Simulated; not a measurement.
# C₄H₁₅GeNSi: single points with varied inputs

How do the results and run time of C₄H₁₅GeNSi respond when the settings are drawn wide?

The runs use an electronic-structure code, Gaussian basis; the settings change from run to run.

## Step 1: The molecule

An earlier PBE0-D4 in a triple-zeta def2 set relaxation fixed the geometry.

SMILES `CC[N]([GeH3])[SiH](C)C`, 22 atoms, charge 0, spin multiplicity 1.

Atoms are counted from 1 here; the program's logs count them from 0.

Bond lengths: C1–C2 1.519 Å, C1–H8 1.092 Å, C1–H9 1.093 Å, C1–H10 1.094 Å, C2–N3 1.460 Å, C2–H11 1.097 Å, C2–H12 1.098 Å, N3–Ge4 1.837 Å, N3–Si5 1.727 Å, Ge4–H13 1.540 Å, Ge4–H14 1.544 Å, Ge4–H15 1.537 Å, Si5–C6 1.871 Å, Si5–C7 1.869 Å, Si5–H16 1.497 Å, C6–H17 1.093 Å, C6–H18 1.094 Å, C6–H19 1.093 Å and more. Angles: C2–C1–H8 110.5°, C2–C1–H9 111.0°, C2–C1–H10 111.1°, H8–C1–H9 108.5°, H8–C1–H10 107.8°, H9–C1–H10 107.7°, C1–C2–N3 113.5°, C1–C2–H11 108.9°, C1–C2–H12 109.5°, N3–C2–H11 108.9°, N3–C2–H12 110.1°, H11–C2–H12 105.6°, C2–N3–Ge4 116.8°, C2–N3–Si5 117.7°, Ge4–N3–Si5 125.4°, N3–Ge4–H13 106.5°, N3–Ge4–H14 112.8°, N3–Ge4–H15 109.3° and more.

## Step 2: CAM-B3LYP/aug-cc-pVDZ

Options: charge +1, multiplicity 2.

The input, in.yaml:

```yaml
crystal:
  periodic: [false, false, false]
  atoms:
    - {symbol: C, position_ang: [0.033197, -2.489328, 1.177448]}
    - {symbol: C, position_ang: [-0.384480, -1.717704, -0.062000]}
    - {symbol: N, position_ang: [-0.421153, -0.271785, 0.137561]}
    - {symbol: Ge, position_ang: [-1.795849, 0.389165, 1.161881]}
    - {symbol: Si, position_ang: [0.875866, 0.661212, -0.518555]}
    - {symbol: C, position_ang: [0.759020, 0.807538, -2.380248]}
    - {symbol: C, position_ang: [0.905769, 2.359407, 0.260376]}
    - {symbol: H, position_ang: [1.020946, -2.166880, 1.514732]}
    - {symbol: H, position_ang: [0.067715, -3.563718, 0.977401]}
    - {symbol: H, position_ang: [-0.671247, -2.325959, 1.998264]}
    - {symbol: H, position_ang: [0.314746, -1.946403, -0.876068]}
    - {symbol: H, position_ang: [-1.363729, -2.076435, -0.405218]}
    - {symbol: H, position_ang: [-2.979842, -0.579601, 0.980921]}
    - {symbol: H, position_ang: [-1.438382, 0.468553, 2.661871]}
    - {symbol: H, position_ang: [-2.166985, 1.796677, 0.668273]}
    - {symbol: H, position_ang: [2.158467, -0.046080, -0.209360]}
    - {symbol: H, position_ang: [-0.137346, 1.362500, -2.670215]}
    - {symbol: H, position_ang: [1.630471, 1.328841, -2.786889]}
    - {symbol: H, position_ang: [0.711033, -0.176778, -2.853120]}
    - {symbol: H, position_ang: [0.959109, 2.305077, 1.350562]}
    - {symbol: H, position_ang: [1.787493, 2.904149, -0.088052]}
    - {symbol: H, position_ang: [0.025781, 2.947550, -0.010863]}
basis:
  gaussian: {orbitals: aug-cc-pVDZ}
total_charge: 1
magnetization: {spin_polarized: true, initial_magnetization: 1}
hamiltonian: {xc: {name: CAM-B3LYP}}
```

On the command line:

```sh
$ dft run in.yaml --threads 5 --pin off --events-out ev --progress --plain --max-ram 66560MiB --backend cuda --devices 0, --max-vram 37GiB
```

Output:

```text
Functional definition: CAM-B3LYP
  name "CAM-B3LYP"
  cite "Yanai, Tew & Handy, Chem. Phys. Lett. 393, 51 (2004) doi:10.1016/j.cplett.2004.06.011"
  cite "Iikura, Tsuneda, Yanai & Hirao, J. Chem. Phys. 115, 3540 (2001) doi:10.1063/1.1383587"
  cite "Becke, Phys. Rev. A 38, 3098 (1988) doi:10.1103/PhysRevA.38.3098"
  cite "Lee, Yang & Parr, Phys. Rev. B 37, 785 (1988) doi:10.1103/PhysRevB.37.785"
  cite "Vosko, Wilk & Nusair, Can. J. Phys. 58, 1200 (1980) doi:10.1139/p80-159"
  parameter alpha = 0.19
  parameter beta = 0.46
  parameter omega = 0.33/bohr
  parameter ac = 0.81
  # Exact exchange under (alpha + beta erf(omega r))/r, Becke's under what is left of 1/r.
  exchange = (1 - alpha - beta)*b88_x + beta*b88_x_sr(omega) + alpha*exact_x + beta*exact_x_lr(omega)
  correlation = (1 - ac)*vwn5_c + ac*lyp_c
2958 factors; their error is unknown
1383 factors; integrals over basis functions are off by at most 3.7e-6 eV
mean field evaluation 1: about -70242.6643 eV, gradient 7.4e1 eV
mean field evaluation 2: about -70208.3464 eV, gradient 1.0e2 eV
mean field evaluation 4: about -70270.0478 eV, gradient 1.1e1 eV
mean field evaluation 8: about -70270.8761 eV, gradient 2.6e-1 eV
mean field evaluation 16: about -70271.0480 eV, gradient 2.2e-3 eV
mean field -70271.04796818 eV, -2582.4133814037 hartree, gradient 4.7e-5 eV, S^2 0.756780; 0 other end points of the search recorded, 0 dependent functions left out
reference -70271.04818571 eV, -2582.4133893977 hartree; 46, 45 occupied and 267, 268 virtual orbitals, 2958 factors
Total energy: -70271.04818571 eV, -2582.4133893977 hartree
```

Run time: 7.5 s. Hardware: 1 × H100 (card shared with other runs) with 5 threads of AMD EPYC 7R13, shared host; peak host memory 0.99 GiB.

⟨S²⟩ 0.757.

## Step 3: PBE0-DH/aug-cc-pVDZ

This run has atoms shaken by 0.15 Å, the search for lower states set to light.

The input, in.yaml:

```yaml
crystal:
  periodic: [false, false, false]
  atoms:
    - {symbol: C, position_ang: [0.178106, -2.521674, 1.267490]}
    - {symbol: C, position_ang: [-0.453721, -1.724005, -0.038741]}
    - {symbol: N, position_ang: [-0.410422, -0.267840, -0.018171]}
    - {symbol: Ge, position_ang: [-2.094926, 0.421270, 1.020913]}
    - {symbol: Si, position_ang: [0.922722, 0.587942, -0.419312]}
    - {symbol: C, position_ang: [0.836076, 0.686083, -2.247776]}
    - {symbol: C, position_ang: [0.894603, 2.159016, 0.406516]}
    - {symbol: H, position_ang: [1.086270, -2.262141, 1.584653]}
    - {symbol: H, position_ang: [-0.039780, -3.438708, 0.999937]}
    - {symbol: H, position_ang: [-0.656477, -2.323158, 2.168323]}
    - {symbol: H, position_ang: [0.236925, -2.035897, -0.831460]}
    - {symbol: H, position_ang: [-1.426651, -2.365249, -0.423375]}
    - {symbol: H, position_ang: [-3.299314, -0.925399, 0.773288]}
    - {symbol: H, position_ang: [-1.494871, 0.363075, 2.582098]}
    - {symbol: H, position_ang: [-2.154589, 1.749471, 0.893348]}
    - {symbol: H, position_ang: [2.191142, -0.217382, -0.180982]}
    - {symbol: H, position_ang: [-0.109310, 1.455895, -2.594768]}
    - {symbol: H, position_ang: [1.924277, 1.427001, -2.640665]}
    - {symbol: H, position_ang: [0.888468, -0.279252, -2.650622]}
    - {symbol: H, position_ang: [0.914844, 2.413374, 1.394322]}
    - {symbol: H, position_ang: [1.814798, 2.780121, -0.363572]}
    - {symbol: H, position_ang: [-0.164276, 2.823334, 0.006635]}
basis:
  gaussian: {orbitals: aug-cc-pVDZ}
hamiltonian: {xc: {name: PBE0-DH}}
scf: {lower_state_search: light}
output: {forces: true}
```

Same command.

Output (excerpt; [...] marks lines left out):

```text
Functional definition: PBE0-DH
  name "PBE0-DH"
  cite "Brémond & Adamo, J. Chem. Phys. 135, 024106 (2011) doi:10.1063/1.3604569"
  cite "Perdew, Burke & Ernzerhof, Phys. Rev. Lett. 77, 3865 (1996) doi:10.1103/PhysRevLett.77.3865"
[...]
3125 factors; integrals over basis functions are off by at most 9.4e-4 eV
[...]
mean field -70246.68652993 eV, -2581.5181150605 hartree, gradient 5.4e-6 eV, S^2 0.000000; 0 other end points of the search recorded, 0 dependent functions left out
19 core orbitals not correlated: weight in the atoms' cores, before any rotation towards them, 1.000 or more for the frozen orbitals, at most 0.000 for the correlated occupied ones
reference -70246.68660196 eV, -2581.5181177077 hartree; 27, 27 occupied and 267, 267 virtual orbitals, 3125 factors
second order -36.23783116 eV of doubles, -0.00000000 eV of singles
[...]
Atom 12 at    -3.299314    -0.925399     0.773288 Å, force     1.770266     2.498926     0.247215 eV/Å
Atom 13 at    -1.494871     0.363075     2.582098 Å, force    -0.970626    -0.254313    -1.345206 eV/Å
Atom 14 at    -2.154589     1.749471     0.893348 Å, force    -0.999002     5.152332    -1.211983 eV/Å
Atom 15 at     2.191142    -0.217382    -0.180982 Å, force    -0.183694     0.211703     0.257554 eV/Å
Atom 16 at    -0.109310     1.455895    -2.594768 Å, force     2.553017    -2.701427     0.742481 eV/Å
Atom 17 at     1.924277     1.427001    -2.640665 Å, force    -3.268797    -2.569533     0.941544 eV/Å
Atom 18 at     0.888468    -0.279252    -2.650622 Å, force    -0.186673    -1.406545    -1.251621 eV/Å
Atom 19 at     0.914844     2.413374     1.394322 Å, force     0.768529     0.421138     2.976987 eV/Å
Atom 20 at     1.814798     2.780121    -0.363572 Å, force    -2.634669    -1.509976     2.890248 eV/Å
Atom 21 at    -0.164276     2.823334     0.006635 Å, force     3.049664    -2.102760     0.917864 eV/Å
Dipole moment:    -0.361827     0.153567     0.075666 e Å
```

Wall time 13 s (1 × H100 (card shared with other runs) with 5 threads of AMD EPYC 7R13, shared host); peak host memory 2.5 GiB.

Largest force 9.872 eV/Å, dipole 1.92 D.

## Step 4: wB97M-V/cc-pVTZ-DK

This run has charge +1, multiplicity 2, high accuracy.

The input, in.yaml:

```yaml
crystal:
  periodic: [false, false, false]
  atoms:
    - {symbol: C, position_ang: [0.033197, -2.489328, 1.177448]}
    - {symbol: C, position_ang: [-0.384480, -1.717704, -0.062000]}
    - {symbol: N, position_ang: [-0.421153, -0.271785, 0.137561]}
    - {symbol: Ge, position_ang: [-1.795849, 0.389165, 1.161881]}
    - {symbol: Si, position_ang: [0.875866, 0.661212, -0.518555]}
    - {symbol: C, position_ang: [0.759020, 0.807538, -2.380248]}
    - {symbol: C, position_ang: [0.905769, 2.359407, 0.260376]}
    - {symbol: H, position_ang: [1.020946, -2.166880, 1.514732]}
    - {symbol: H, position_ang: [0.067715, -3.563718, 0.977401]}
    - {symbol: H, position_ang: [-0.671247, -2.325959, 1.998264]}
    - {symbol: H, position_ang: [0.314746, -1.946403, -0.876068]}
    - {symbol: H, position_ang: [-1.363729, -2.076435, -0.405218]}
    - {symbol: H, position_ang: [-2.979842, -0.579601, 0.980921]}
    - {symbol: H, position_ang: [-1.438382, 0.468553, 2.661871]}
    - {symbol: H, position_ang: [-2.166985, 1.796677, 0.668273]}
    - {symbol: H, position_ang: [2.158467, -0.046080, -0.209360]}
    - {symbol: H, position_ang: [-0.137346, 1.362500, -2.670215]}
    - {symbol: H, position_ang: [1.630471, 1.328841, -2.786889]}
    - {symbol: H, position_ang: [0.711033, -0.176778, -2.853120]}
    - {symbol: H, position_ang: [0.959109, 2.305077, 1.350562]}
    - {symbol: H, position_ang: [1.787493, 2.904149, -0.088052]}
    - {symbol: H, position_ang: [0.025781, 2.947550, -0.010863]}
basis:
  gaussian: {orbitals: cc-pVTZ-DK}
total_charge: 1
magnetization: {spin_polarized: true, initial_magnetization: 1}
hamiltonian: {xc: {name: wB97M-V}}
accuracy: high
output: {forces: true}
```

Launched as before.

Output:

```text
Functional definition: wB97M-V
  name "wB97M-V"
  cite "Mardirossian & Head-Gordon, J. Chem. Phys. 144, 214110 (2016) doi:10.1063/1.4952647"
  cite "Becke, J. Chem. Phys. 107, 8554 (1997) doi:10.1063/1.475007"
  cite "Vydrov & Van Voorhis, J. Chem. Phys. 133, 244103 (2010) doi:10.1063/1.3521275"
  # Of w^i u^j: cxij and so on, Table III.
  parameter omega = 0.3/bohr
  parameter cx = 0.15
  parameter cx01 = 1.007
  parameter cx10 = 0.259
  parameter css00 = 0.443
  parameter css04 = -1.437
  parameter css10 = -4.535
  parameter css20 = -3.390
  parameter css43 = 4.278
  parameter cos00 = 1.000
  parameter cos10 = 1.358
  parameter cos20 = 2.924
  parameter cos21 = -8.812
  parameter cos60 = -1.390
  parameter cos61 = 9.142
  parameter b = 6.0
  parameter c = 0.01
  gx(w, u) = 1 - cx + cx01*u + cx10*w
  gss(w, u) = css00 + css04*u^4 + css10*w + css20*w^2 + css43*w^4*u^3
  gos(w, u) = cos00 + cos10*w + (cos20 + cos21*u)*w^2 + (cos60 + cos61*u)*w^6
  exchange = spin_sum(e_x_unif_sr(omega)*gx(b97_w, b97_u_x)) + cx*exact_x_sr(omega) + exact_x_lr(omega)
  correlation = spin_sum(e_c_pw_mod_same_spin*gss(b97_w, b97_u_same))
      + integral(e_c_pw_mod_opposite_spin*gos(b97_w_opposite, b97_u_opposite)) + vv10(b, c)
8024 factors; integrals over basis functions are off by at most 9.1e-8 eV
844 factors; integrals over basis functions are off by at most 2.5e-9 eV
mean field evaluation 1: about -70859.7753 eV, gradient 6.1e1 eV
mean field evaluation 2: about -70859.3241 eV, gradient 6.3e1 eV
mean field evaluation 4: about -70876.9920 eV, gradient 5.3e0 eV
mean field evaluation 8: about -70877.3781 eV, gradient 9.3e-1 eV
mean field evaluation 16: about -70877.4024 eV, gradient 4.5e-3 eV
mean field evaluation 32: about -70877.4024 eV, gradient 3.1e-6 eV
mean field -70877.40239675 eV, -2604.6964956518 hartree, gradient 6.6e-8 eV, S^2 0.755638; 0 other end points of the search recorded, 0 dependent functions left out
the calculation of the forces begins
reference -70877.40240395 eV, -2604.6964959163 hartree; 46, 45 occupied and 391, 392 virtual orbitals, 8024 factors
Total energy: -70877.40240395 eV, -2604.6964959163 hartree
Relativity: scalar
Atom 0 at     0.033197    -2.489328     1.177448 Å, force     0.126750     0.064463     0.936651 eV/Å
Atom 1 at    -0.384480    -1.717704    -0.062000 Å, force     0.089059    -0.315984    -1.234080 eV/Å
Atom 2 at    -0.421153    -0.271785     0.137561 Å, force    -0.266788    -2.086344     0.135845 eV/Å
Atom 3 at    -1.795849     0.389165     1.161881 Å, force    -2.395661     0.977469     1.425383 eV/Å
Atom 4 at     0.875866     0.661212    -0.518555 Å, force     2.672056     2.185315    -0.981166 eV/Å
Atom 5 at     0.759020     0.807538    -2.380248 Å, force    -0.607688    -0.422497    -0.278450 eV/Å
Atom 6 at     0.905769     2.359407     0.260376 Å, force    -0.338990    -0.210233     0.191789 eV/Å
Atom 7 at     1.020946    -2.166880     1.514732 Å, force    -0.089289    -0.069808    -0.074607 eV/Å
Atom 8 at     0.067715    -3.563718     0.977401 Å, force    -0.062721     0.277809    -0.174346 eV/Å
Atom 9 at    -0.671247    -2.325959     1.998264 Å, force     0.063596    -0.059266    -0.090034 eV/Å
Atom 10 at     0.314746    -1.946403    -0.876068 Å, force    -0.012363     0.149461     0.171355 eV/Å
Atom 11 at    -1.363729    -2.076435    -0.405218 Å, force    -0.031016     0.280185     0.226698 eV/Å
Atom 12 at    -2.979842    -0.579601     0.980921 Å, force     0.512471     0.133764    -0.087742 eV/Å
Atom 13 at    -1.438382     0.468553     2.661871 Å, force     0.311774    -0.150371    -0.552779 eV/Å
Atom 14 at    -2.166985     1.796677     0.668273 Å, force     0.339921    -0.426653    -0.065073 eV/Å
Atom 15 at     2.158467    -0.046080    -0.209360 Å, force    -0.475441    -0.266102     0.154225 eV/Å
Atom 16 at    -0.137346     1.362500    -2.670215 Å, force     0.105331    -0.033131     0.027864 eV/Å
Atom 17 at     1.630471     1.328841    -2.786889 Å, force    -0.033165    -0.045876     0.329186 eV/Å
Atom 18 at     0.711033    -0.176778    -2.853120 Å, force     0.023683     0.106407    -0.005268 eV/Å
Atom 19 at     0.959109     2.305077     1.350562 Å, force     0.032811     0.073153    -0.058715 eV/Å
Atom 20 at     1.787493     2.904149    -0.088052 Å, force    -0.062374    -0.156370    -0.005980 eV/Å
Atom 21 at     0.025781     2.947550    -0.010863 Å, force     0.098043    -0.005389     0.009243 eV/Å
Dipole moment:     0.090898    -0.310884    -0.156072 e Å
```

Wall time 39 s (1 × H100 (card shared with other runs) with 5 threads of AMD EPYC 7R13, shared host); peak host memory 3 GiB.

Largest force 3.589 eV/Å, ⟨S²⟩ 0.756.

## Step 5: wPBEh/x2c-TZVPPall

This run has density fitting with cc-pVTZ-jkfit, the search for lower states set to light.

Edit in.yaml of step 4 so:

```diff
@@ -26,7 +26,4 @@
 basis:
-  gaussian: {orbitals: cc-pVTZ-DK}
-total_charge: 1
-magnetization: {spin_polarized: true, initial_magnetization: 1}
-hamiltonian: {xc: {name: wB97M-V}}
-accuracy: high
-output: {forces: true}
+  gaussian: {orbitals: x2c-TZVPPall, fitting: {mean_field: cc-pVTZ-jkfit}}
+hamiltonian: {xc: {name: wPBEh}}
+scf: {lower_state_search: light}
```

Launched as before.

Output (excerpt; [...] marks lines left out):

```text
Functional definition: wPBEh
  name "wPBEh"
  cite "Heyd, Scuseria & Ernzerhof, J. Chem. Phys. 118, 8207 (2003) doi:10.1063/1.1564060"
  cite "Krukau, Vydrov, Izmaylov & Scuseria, J. Chem. Phys. 125, 224106 (2006) doi:10.1063/1.2404663"
  cite "Heyd & Scuseria, J. Chem. Phys. 120, 7274 (2004) doi:10.1063/1.1668634"
  cite "Ernzerhof & Perdew, J. Chem. Phys. 109, 3313 (1998) doi:10.1063/1.476928"
  cite "Perdew, Burke & Ernzerhof, Phys. Rev. Lett. 77, 3865 (1996) doi:10.1103/PhysRevLett.77.3865"
  parent pbe
[...]
1173 factors; integrals over basis functions are off by at most 9.9e-1 eV
1173 factors; integrals over basis functions are off by at most 1.8e-7 eV
[...]
mean field -70878.09504659 eV, -2604.7219500639 hartree, gradient 6.9e-5 eV, S^2 0.000000; 0 other end points of the search recorded, 0 dependent functions left out
reference -70878.09510599 eV, -2604.7219522466 hartree; 46, 46 occupied and 409, 409 virtual orbitals, 1173 factors
Total energy: -70878.09510599 eV, -2604.7219522466 hartree
Relativity: scalar
```

It took 8 s on 1 × H100 (card shared with other runs) with 5 threads of AMD EPYC 7R13, shared host; peak host memory 0.85 GiB.

## Step 6: PBE0-DH/STO-3G

Options: finite nuclei, relativity set to none.

Edit in.yaml of step 5 so:

```diff
@@ -26,4 +26,4 @@
 basis:
-  gaussian: {orbitals: x2c-TZVPPall, fitting: {mean_field: cc-pVTZ-jkfit}}
-hamiltonian: {xc: {name: wPBEh}}
-scf: {lower_state_search: light}
+  gaussian: {orbitals: STO-3G, nuclear_model: gaussian}
+hamiltonian: {xc: {name: PBE0-DH}, pseudopotentials: {relativity: none}}
+output: {forces: true}
```

On the command line:

```sh
$ dft run in.yaml --threads 5 --pin off --events-out ev --progress --plain --max-ram 66560MiB --backend cpu
```

Output (excerpt; [...] marks lines left out):

```text
Functional definition: PBE0-DH
  name "PBE0-DH"
  cite "Brémond & Adamo, J. Chem. Phys. 135, 024106 (2011) doi:10.1063/1.3604569"
  cite "Perdew, Burke & Ernzerhof, Phys. Rev. Lett. 77, 3865 (1996) doi:10.1103/PhysRevLett.77.3865"
[...]
852 factors; integrals over basis functions are off by at most 4.3e-5 eV
[...]
mean field -69446.94370527 eV, -2552.1281083395 hartree, gradient 2.1e-6 eV, S^2 0.000000; 0 other end points of the search recorded, 0 dependent functions left out
19 core orbitals not correlated: weight in the atoms' cores, before any rotation towards them, 0.999 or more for the frozen orbitals, at most 0.000 for the correlated occupied ones
reference -69446.94372198 eV, -2552.1281089535 hartree; 27, 27 occupied and 21, 21 virtual orbitals, 852 factors
second order -11.72841670 eV of doubles, -0.00000000 eV of singles
[...]
Atom 12 at    -2.979842    -0.579601     0.980921 Å, force     1.514852     1.318427     0.282093 eV/Å
Atom 13 at    -1.438382     0.468553     2.661871 Å, force    -0.445849    -0.085314    -1.897248 eV/Å
Atom 14 at    -2.166985     1.796677     0.668273 Å, force     0.473855    -1.839553     0.654028 eV/Å
Atom 15 at     2.158467    -0.046080    -0.209360 Å, force    -1.060876     0.654630    -0.301807 eV/Å
Atom 16 at    -0.137346     1.362500    -2.670215 Å, force     0.132900    -0.056862    -0.055849 eV/Å
Atom 17 at     1.630471     1.328841    -2.786889 Å, force    -0.132035    -0.040102     0.036824 eV/Å
Atom 18 at     0.711033    -0.176778    -2.853120 Å, force    -0.005902     0.106343     0.037412 eV/Å
Atom 19 at     0.959109     2.305077     1.350562 Å, force    -0.025012     0.009335    -0.102809 eV/Å
Atom 20 at     1.787493     2.904149    -0.088052 Å, force    -0.102016    -0.007646     0.074098 eV/Å
Atom 21 at     0.025781     2.947550    -0.010863 Å, force     0.089820    -0.044818     0.056525 eV/Å
Dipole moment:    -0.020624     0.033081     0.005111 e Å
```

Wall time 5.5 s (5 threads of AMD EPYC 7R13, shared host).

Largest force 2.655 eV/Å, dipole 0.19 D.

(Continued in part 2 of 2.)
